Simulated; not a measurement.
Geometry optimisation, DFT PBEsol, scalar-relativistic, plane waves, PAW.

input.yaml

```yaml
crystal:
  lattice:
    - [5.45095, 0.0, 0.0]
    - [0.0, 5.45095, 0.0]
    - [0.0, 0.0, 20.539163]
  atoms:
    - { symbol: Ca, position: [0.0, 0.0, 0.18138397] }
    - { symbol: F, position: [0.75, 0.75, 0.11503572] }
    - { symbol: F, position: [0.25, 0.75, 0.11503572] }
    - { symbol: Ca, position: [0.5, 0.5, 0.18138397] }
    - { symbol: F, position: [0.25, 0.25, 0.11503572] }
    - { symbol: F, position: [0.75, 0.25, 0.11503572] }
    - { symbol: Ca, position: [0.0, 0.5, 0.04868748] }
    - { symbol: F, position: [0.75, 0.25, 0.24773222] }
    - { symbol: F, position: [0.25, 0.25, 0.24773222] }
    - { symbol: Ca, position: [0.5, 0.0, 0.04868748] }
    - { symbol: F, position: [0.25, 0.75, 0.24773222] }
    - { symbol: F, position: [0.75, 0.75, 0.24773222] }
    - { symbol: Ca, position: [0.0, 0.0, 0.44677697] }
    - { symbol: F, position: [0.75, 0.75, 0.38042872] }
    - { symbol: F, position: [0.25, 0.75, 0.38042872] }
    - { symbol: Ca, position: [0.5, 0.5, 0.44677697] }
    - { symbol: F, position: [0.25, 0.25, 0.38042872] }
    - { symbol: F, position: [0.75, 0.25, 0.38042872] }
    - { symbol: Ca, position: [0.0, 0.5, 0.31408047] }
    - { symbol: F, position: [0.75, 0.25, 0.51312522] }
    - { symbol: F, position: [0.25, 0.25, 0.51312522] }
    - { symbol: Ca, position: [0.5, 0.0, 0.31408047] }
    - { symbol: F, position: [0.25, 0.75, 0.51312522] }
    - { symbol: F, position: [0.75, 0.75, 0.51312522] }
    - { symbol: C, position: [0.91666667, 0.41666667, 0.53600833], spin: 1.0 }
    - { symbol: F, position: [0.41666667, 0.41666667, 0.5579177] }
    - { symbol: F, position: [1.15553045, 0.46641231, 0.55545898] }
    - { symbol: F, position: [0.75415841, 0.59866008, 0.55545898] }
magnetization:
  spin_polarized: true
basis:
  ecutwfc: 420.0
kpoints:
  mp_grid: { grid: [2, 2, 1] }
hamiltonian:
  xc: pbesol
  pseudopotentials: { kind: paw, paw: { folder: soft_1 } }
scf:
  occupations: { method: fermi_dirac, width: 0.05 }
  lower_state_search: "off"
relax:
  f_tol: 0.03
  max_steps: 60
  adjacent_minimum: "off"
  constraints: [{ sites: [1, 2, 4, 5, 6, 9] }]
```

Launched with:

```bash
$ dft run input.yaml --threads 4 --pin off --max-ram 10240MiB --backend cpu --events-out ev --progress --plain --runs-dir out
```

Where does it end, and by what steps?

The forces met the threshold. The force dipped under the threshold on the way, but the program's further checks kept it going. Limits of this set-up: coarse k mesh, slab without dipole correction, PAW files made for another functional. After 44 steps the energy has fallen by 29.494 eV; F26 moved furthest, 3.57 Å. The start is strongly strained (largest force component 20 eV/Å), so its close contacts needn't be bonds. Parted: F11–Ca22 (2.36 → 3.70 Å), F12–Ca19 (2.36 → 3.76 Å), Ca13–F15 (2.36 → 3.95 Å), Ca13–F20 (2.36 → 3.64 Å), F14–Ca16 (2.36 → 4.24 Å), Ca16–F20 (2.36 → 3.77 Å). Joined: Ca1–F14 (4.52 → 2.66 Å), Ca19–F23 (4.52 → 2.37 Å), C25–F26 (2.76 → 1.35 Å).

```
step  energy less start (eV)  largest force component (eV/Å)  accepted
   0                  0.0000                          20.023       yes
   2                -18.2368                           5.287       yes
   4                -22.5935                           1.997       yes
   6                -24.3153                           1.399       yes
   8                -25.3025                           1.213       yes
  10                -25.9612                           2.202       yes
  12                -27.8393                           2.621       yes
  14                -28.1725                           1.148       yes
  16                -28.4090                           0.205       yes
  18                -28.5807                           0.099       yes
  20                -28.7064                           0.268       yes
  22                -28.8730                           0.237       yes
  24                -29.1760                           0.321       yes
  26                -29.4009                           0.261       yes
  28                -29.4434                           0.260       yes
  30                -29.4634                           0.266       yes
  32                -29.4756                           0.075       yes
  34                -29.4826                           0.141       yes
  36                -29.4841                           0.022       yes
  38                -29.4887                           0.120       yes
  40                -29.4908                           0.043       yes
  42                -29.4926                           0.054       yes
  44                -29.4936                           0.028       yes
```

```xyz
28
Lattice="5.4509 0.0000 0.0000 0.0000 5.4509 0.0000 0.0000 0.0000 20.5392" Properties=species:S:1:pos:R:3
Ca -0.352 0.022 4.221
F 4.088 4.088 2.363
F 1.363 4.088 2.363
Ca 2.386 2.728 4.110
F 1.363 1.363 2.363
F 4.088 1.363 2.363
Ca 0.000 2.725 1.000
F 3.935 1.672 5.329
F 1.235 1.154 5.274
Ca 2.725 0.000 1.000
F 0.410 3.514 4.686
F 3.076 4.708 4.642
Ca -0.275 0.109 9.323
F 4.820 4.872 6.796
F 2.130 3.440 7.010
Ca 2.232 2.642 9.310
F 1.176 1.114 7.972
F 3.880 1.577 8.210
Ca -0.034 2.712 6.799
F 4.035 1.573 12.449
F 1.015 1.311 10.651
Ca 2.714 0.117 6.721
F 0.270 3.504 9.012
F 3.164 4.625 9.577
C 4.880 2.075 13.337
F 4.197 2.369 14.459
F 5.815 1.184 13.636
F 5.433 3.185 12.876
```

Whether the end is a true minimum wasn't checked by a vibrational analysis.

Run time: 4.3 min on 4 threads of AMD EPYC 9R45 96-Core Processor (Zen 5), with other jobs on the host, peak memory 1.9 GiB.
